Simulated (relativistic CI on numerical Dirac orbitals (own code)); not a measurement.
# Ra III (Ra²⁺): levels and lines, part 2 of 2

The task is the spectrum of Ra²⁺: levels, purity of their labels, lifetimes and lines; runs with one setting changed show what the result hangs on.

Calculated with an in-house relativistic CI code, version 4; Dirac-Coulomb-Breit CI, KLI orbitals optimised for each configuration. The steps go on from the part before.

## 4. Slater integrals scaled by 1

The run's settings:

```ini
atom Ra  Z=88  charge=2  electrons=86
nucleus A=226  rms_radius_fm=5.7211
hamiltonian dirac-coulomb  breit=on  qed=on  c_scale=1
orbitals kli  potential=per-configuration
slater_scale 1
correlation p86
mixing on
configurations
  [Xe] 4f14 5d10 6s2 6p6
  [Xe] 4f14 5d10 6s2 6p5 6d
  [Xe] 4f14 5d10 6s2 6p5 6f
  [Xe] 4f14 5d10 6s2 6p5 7s
  [Xe] 4f14 5d10 6s2 6p5 7p
  [Xe] 4f14 5d10 5f 6s2 6p5
  [Xe] 4f14 5d10 6s 6p6 6d
  [Xe] 4f14 5d10 6s2 6p5 8s
  [Xe] 4f14 5d10 6s2 6p5 7d
  [Xe] 4f14 5d10 6s2 6p5 8p
  [Xe] 4f14 5d10 6s2 6p5 8d
  [Xe] 4f14 5d10 5g 6s2 6p5
  [Xe] 4f14 5d10 6s2 6p5 7f
end
```

Result record:

```text
{
  "status": "converged",
  "levels [i, E_cm, J2, conf, term, w_term, w_jj]": [
    [0, 0, 0, "6s2 6p6", "1S", 0.9998, 0.9998],
    [1, 118353.27, 0, "6s2 6p5 6d", "3P*", 0.9923, 0.9923],
    [2, 120339.81, 2, "6s2 6p5 6d", "3P*", 0.7822, 0.6677],
    [3, 122239.91, 4, "6s2 6p5 7s", "3P*", 0.5458, 0.5458],
    [4, 126066.78, 8, "6s2 6p5 6d", "3F*", 0.9995, 0.9995],
    [5, 127757.24, 6, "6s2 6p5 6d", "3F*", 0.6291, 0.9734],
    [6, 129831.87, 2, "6s2 6p5 7s", "1P*", 0.5638, 0.862],
    [7, 130115.81, 4, "6s2 6p5 7s", "3P*", 0.363, 0.4881],
    [8, 131411.19, 4, "6s2 6p5 6d", "1D*", 0.5258, 0.4972],
    [9, 134687.87, 6, "6s2 6p5 6d", "3D*", 0.6268, 0.9784],
    [10, 149416.71, 2, "6s2 6p5 6d", "3D*", 0.5699, 0.6544],
    [11, 152896.95, 2, "6s2 6p5 7p", "3S", 0.5449, 0.8701],
    "... 81 more rows left out ..."
  ],
  "n_levels_all": 117,
  "total_energy [Ha]": -24979.289784,
  "configurations [conf, odd, states, E_av_cm, breit_Ha, qed_Ha, corr_Ha]": [
    ["6s2 6p6", 0, 1, 36.1221, 31.93, 22.27, -6.139],
    ["6s2 6p5 6d", 1, 60, 147012, 31.93, 22.27, -6.125],
    ["6s2 6p5 6f", 0, 84, 222169, 31.93, 22.27, -6.107],
    ["6s2 6p5 7s", 1, 12, 143858, 31.93, 22.27, -6.116],
    ["6s2 6p5 7p", 0, 36, 176006, 31.93, 22.27, -6.112],
    ["6s2 6p5 5f", 0, 84, 182562, 31.93, 22.27, -6.133],
    ["6s 6p6 6d", 0, 20, 318507, 31.93, 22.26, -6.122],
    ["6s2 6p5 8s", 1, 12, 207561, 31.93, 22.27, -6.107],
    ["6s2 6p5 7d", 1, 60, 211546, 31.93, 22.27, -6.108],
    ["6s2 6p5 8p", 0, 36, 220508, 31.93, 22.27, -6.104],
    ["6s2 6p5 8d", 1, 60, 236466, 31.93, 22.27, -6.103],
    ["6s2 6p5 5g", 1, 108, 239131, 31.93, 22.27, -6.092],
    ["6s2 6p5 7f", 0, 84, 241396, 31.93, 22.27, -6.101]
  ],
  "ionisation_energy [eV]": 32.4581
}
```

Run time: 2.9 s. Hardware: 1 thread of Arm Neoverse N1, shared host.

Shifts of the excitation energies against the main run, counted from its lowest level (cm⁻¹): (levels that can't be paired are left out)

| level | main run | shift |
| --- | --- | --- |
| 6p5 6d 3P°0 | 120018 | -1664.5 |
| 6p5 6d 3P°1 | 121793 | -1452.8 |
| 6p5 7s 3P°2 | 123324 | -1084.4 |
| 6p5 6d 3F°4 | 126873 | -805.7 |
| 6p5 6d [6p3/2^3 6d3/2] J=3° | 128025 | -267.3 |
| 6p5 7s [6p3/2^3 7s] J=1° | 129480 | +352.4 |
| 6p5 6d [6p3/2^3 6d5/2] J=3° | 134189 | +498.4 |
| 6p5 6d 3D°1 | 147054 | +2362.6 |
| 6p5 7p [6p3/2^3 7p1/2] J=1 | 153332 | -434.8 |
| 6p5 7p [6p3/2^3 7p1/2] J=2 | 154478 | -154.1 |

## 5. Without the Breit term

The settings differ from step 4 so:

```diff
@@ -2,5 +2,5 @@
 nucleus A=226  rms_radius_fm=5.7211
-hamiltonian dirac-coulomb  breit=on  qed=on  c_scale=1
+hamiltonian dirac-coulomb  breit=off  qed=on  c_scale=1
 orbitals kli  potential=per-configuration
-slater_scale 1
+slater_scale 0.85
 correlation p86
```

Result record:

```text
{
  "status": "converged",
  "levels [i, E_cm, J2, conf, term, w_term, w_jj]": [
    [0, 0, 0, "6s2 6p6", "1S", 0.9996, 0.9996],
    [1, 120129.34, 0, "6s2 6p5 6d", "3P*", 0.9937, 0.9937],
    [2, 121921.27, 2, "6s2 6p5 6d", "3P*", 0.7635, 0.6684],
    [3, 123434.93, 4, "6s2 6p5 7s", "3P*", 0.6009, 0.6009],
    [4, 127067.9, 8, "6s2 6p5 6d", "3F*", 0.9994, 0.9994],
    [5, 128158.15, 6, "6s2 6p5 6d", "3F*", 0.6165, 0.9779],
    [6, 129555.52, 2, "6s2 6p5 7s", "1P*", 0.5597, 0.8517],
    [7, 130074.56, 4, "6s2 6p5 6d", "3D*", 0.3707, 0.5385],
    [8, 131437.23, 4, "6s2 6p5 6d", "1D*", 0.5445, 0.5459],
    [9, 134396.09, 6, "6s2 6p5 6d", "3D*", 0.6339, 0.9814],
    [10, 147323.95, 2, "6s2 6p5 6d", "3D*", 0.5145, 0.6953],
    [11, 153321.01, 2, "6s2 6p5 7p", "3S", 0.5205, 0.9089],
    "... 81 more rows left out ..."
  ],
  "n_levels_all": 117,
  "total_energy [Ha]": -25011.222821,
  "configurations [conf, odd, states, E_av_cm, breit_Ha, qed_Ha, corr_Ha]": [
    ["6s2 6p6", 0, 1, 77.9404, 31.93, 22.27, -6.139],
    ["6s2 6p5 6d", 1, 60, 147400, 31.93, 22.27, -6.125],
    ["6s2 6p5 6f", 0, 84, 222549, 31.93, 22.27, -6.107],
    ["6s2 6p5 7s", 1, 12, 144136, 31.93, 22.27, -6.116],
    ["6s2 6p5 7p", 0, 36, 176264, 31.93, 22.27, -6.112],
    ["6s2 6p5 5f", 0, 84, 183326, 31.93, 22.27, -6.133],
    ["6s 6p6 6d", 0, 20, 318875, 31.93, 22.26, -6.122],
    ["6s2 6p5 8s", 1, 12, 207864, 31.93, 22.27, -6.107],
    ["6s2 6p5 7d", 1, 60, 211879, 31.93, 22.27, -6.108],
    ["6s2 6p5 8p", 0, 36, 220801, 31.93, 22.27, -6.104],
    ["6s2 6p5 8d", 1, 60, 236793, 31.93, 22.27, -6.103],
    ["6s2 6p5 5g", 1, 108, 239452, 31.93, 22.27, -6.092],
    ["6s2 6p5 7f", 0, 84, 241746, 31.93, 22.27, -6.101]
  ],
  "ionisation_energy [eV]": 32.4662
}
```

It took 2.4 s on 1 thread of Arm Neoverse N1, shared host.

Shifts of the excitation energies against the main run, counted from its lowest level (cm⁻¹):

| level | main run | shift |
| --- | --- | --- |
| 6p5 6d 3P°0 | 120018 | +111.6 |
| 6p5 6d 3P°1 | 121793 | +128.7 |
| 6p5 7s 3P°2 | 123324 | +110.6 |
| 6p5 6d 3F°4 | 126873 | +195.4 |
| 6p5 6d [6p3/2^3 6d3/2] J=3° | 128025 | +133.6 |
| 6p5 7s [6p3/2^3 7s] J=1° | 129480 | +76.0 |
| 6p5 6d 3D°2 + 6p5 7s 3P° | 129954 | +120.5 |
| 6p5 6d 1D°2 | 131270 | +166.8 |
| 6p5 6d [6p3/2^3 6d5/2] J=3° | 134189 | +206.6 |
| 6p5 6d 3D°1 | 147054 | +269.8 |
| 6p5 7p [6p3/2^3 7p1/2] J=1 | 153332 | -10.8 |
| 6p5 7p [6p3/2^3 7p1/2] J=2 | 154478 | -9.7 |

## 6. Without QED terms

The settings differ from step 5 so:

```diff
@@ -2,3 +2,3 @@
 nucleus A=226  rms_radius_fm=5.7211
-hamiltonian dirac-coulomb  breit=off  qed=on  c_scale=1
+hamiltonian dirac-coulomb  breit=on  qed=off  c_scale=1
 orbitals kli  potential=per-configuration
```

Result record:

```text
{
  "status": "converged",
  "levels [i, E_cm, J2, conf, term, w_term, w_jj]": [
    [0, 0, 0, "6s2 6p6", "1S", 0.9998, 0.9998],
    [1, 120050.71, 0, "6s2 6p5 6d", "3P*", 0.9938, 0.9938],
    [2, 121803.4, 2, "6s2 6p5 6d", "3P*", 0.7622, 0.6647],
    [3, 123257.36, 4, "6s2 6p5 7s", "3P*", 0.603, 0.603],
    [4, 126898.06, 8, "6s2 6p5 6d", "3F*", 0.9995, 0.9995],
    [5, 128058.31, 6, "6s2 6p5 6d", "3F*", 0.6173, 0.9774],
    [6, 129380.8, 2, "6s2 6p5 7s", "1P*", 0.5581, 0.849],
    [7, 129936.89, 4, "6s2 6p5 6d", "3D*", 0.3635, 0.5163],
    [8, 131287.6, 4, "6s2 6p5 6d", "1D*", 0.5458, 0.5294],
    [9, 134215.69, 6, "6s2 6p5 6d", "3D*", 0.633, 0.9809],
    [10, 147079.18, 2, "6s2 6p5 6d", "3D*", 0.5172, 0.6927],
    [11, 153318.72, 2, "6s2 6p5 7p", "3S", 0.5222, 0.9065],
    [12, 154466.88, 4, "6s2 6p5 7p", "3D", 0.5065, 0.9851],
    [13, 157352.25, 2, "6s2 6p5 5f", "3D", 0.9824, 0.9824],
    [14, 160472.66, 4, "6s2 6p5 5f", "3D", 0.8296, 0.5973],
    [15, 160518.12, 6, "6s2 6p5 7p", "3D", 0.9981, 0.9981],
    "... 77 more rows left out ..."
  ],
  "n_levels_all": 117,
  "total_energy [Ha]": -25001.55781,
  "configurations [conf, odd, states, E_av_cm, breit_Ha, qed_Ha, corr_Ha]": [
    ["6s2 6p6", 0, 1, 39.956, 31.93, 22.27, -6.139],
    ["6s2 6p5 6d", 1, 60, 147038, 31.93, 22.27, -6.125],
    ["6s2 6p5 6f", 0, 84, 222165, 31.93, 22.27, -6.107],
    ["6s2 6p5 7s", 1, 12, 143727, 31.93, 22.27, -6.116],
    ["6s2 6p5 7p", 0, 36, 175987, 31.93, 22.27, -6.112],
    ["6s2 6p5 5f", 0, 84, 182649, 31.93, 22.27, -6.133],
    ["6s 6p6 6d", 0, 20, 319228, 31.93, 22.26, -6.122],
    ["6s2 6p5 8s", 1, 12, 207501, 31.93, 22.27, -6.107],
    ["6s2 6p5 7d", 1, 60, 211538, 31.93, 22.27, -6.108],
    ["6s2 6p5 8p", 0, 36, 220490, 31.93, 22.27, -6.104],
    ["6s2 6p5 8d", 1, 60, 236453, 31.93, 22.27, -6.103],
    ["6s2 6p5 5g", 1, 108, 239113, 31.93, 22.27, -6.092],
    ["6s2 6p5 7f", 0, 84, 241385, 31.93, 22.27, -6.101]
  ],
  "ionisation_energy [eV]": 32.4563
}
```

Run time: 2.4 s. Hardware: 1 thread of Arm Neoverse N1, shared host.

How the levels moved (cm⁻¹, from the main run's lowest level):

| level | main run | shift |
| --- | --- | --- |
| 6p5 6d 3P°0 | 120018 | +33.0 |
| 6p5 6d 3P°1 | 121793 | +10.8 |
| 6p5 7s 3P°2 | 123324 | -67.0 |
| 6p5 6d 3F°4 | 126873 | +25.6 |
| 6p5 6d [6p3/2^3 6d3/2] J=3° | 128025 | +33.8 |
| 6p5 7s [6p3/2^3 7s] J=1° | 129480 | -98.7 |
| 6p5 6d 3D°2 + 6p5 7s 3P° | 129954 | -17.2 |
| 6p5 6d 1D°2 | 131270 | +17.2 |
| 6p5 6d [6p3/2^3 6d5/2] J=3° | 134189 | +26.2 |
| 6p5 6d 3D°1 | 147054 | +25.0 |
| 6p5 7p [6p3/2^3 7p1/2] J=1 | 153332 | -13.1 |
| 6p5 7p [6p3/2^3 7p1/2] J=2 | 154478 | -11.4 |

## 7. The runs side by side

The summary covers parts 1 to 2.

| run | time | mean size of shift, levels followed (cm⁻¹) | lowest level | ionisation energy (eV) |
| --- | --- | --- | --- | --- |
| main run | 2.9 s | 0 | 6p6 1S0 | 32.458 |
| Slater integrals scaled by 0.75 | 2.9 s | 523 | 6p6 1S0 | 32.459 |
| Slater integrals scaled by 1 | 2.9 s | 908 | 6p6 1S0 | 32.458 |
| without the Breit term | 2.4 s | 128 | 6p6 1S0 | 32.466 |
| without QED terms | 2.4 s | 31.6 | 6p6 1S0 | 32.456 |

The tabulated theoretical ionisation energy (NIST) is 31 eV.

## 8. What came out

| quantity | value |
| --- | --- |
| lowest level | 6p6 1S0 |
| first excitation | 6p5 6d 3P°0, 120018 cm⁻¹ |
| lowest level of the other parity | 6p5 6d 3P°0, 120018 cm⁻¹ |
| levels in the model | 117 |
| fastest E1 line (by rate) to the lowest level among the lowest 93 of 117 levels | 48.98 nm, from 6p5 7d [6p3/2^3 7d5/2] J=1° |
| ionisation energy | 32.458 eV |
| ionisation energy, tabulated theoretical (NIST) | 31 eV |

What this shows: 6p6 1S0 comes out lowest; its LS label holds 100 % and its jj label 100 %; over the low levels the means are 70 and 84 %, so jj coupling describes them better. The ionisation energy agrees with the tabulated theoretical value within its uncertainty of 1.6 eV. Of the changes tried, the run «Slater integrals scaled by 1» moves the low levels most, by 908 cm⁻¹ on average. In a near-neutral ion this small CI can misplace whole configurations by 10,000 cm⁻¹ or more, above all where the count of f electrons changes. Lifetimes count radiative decay inside the model alone.
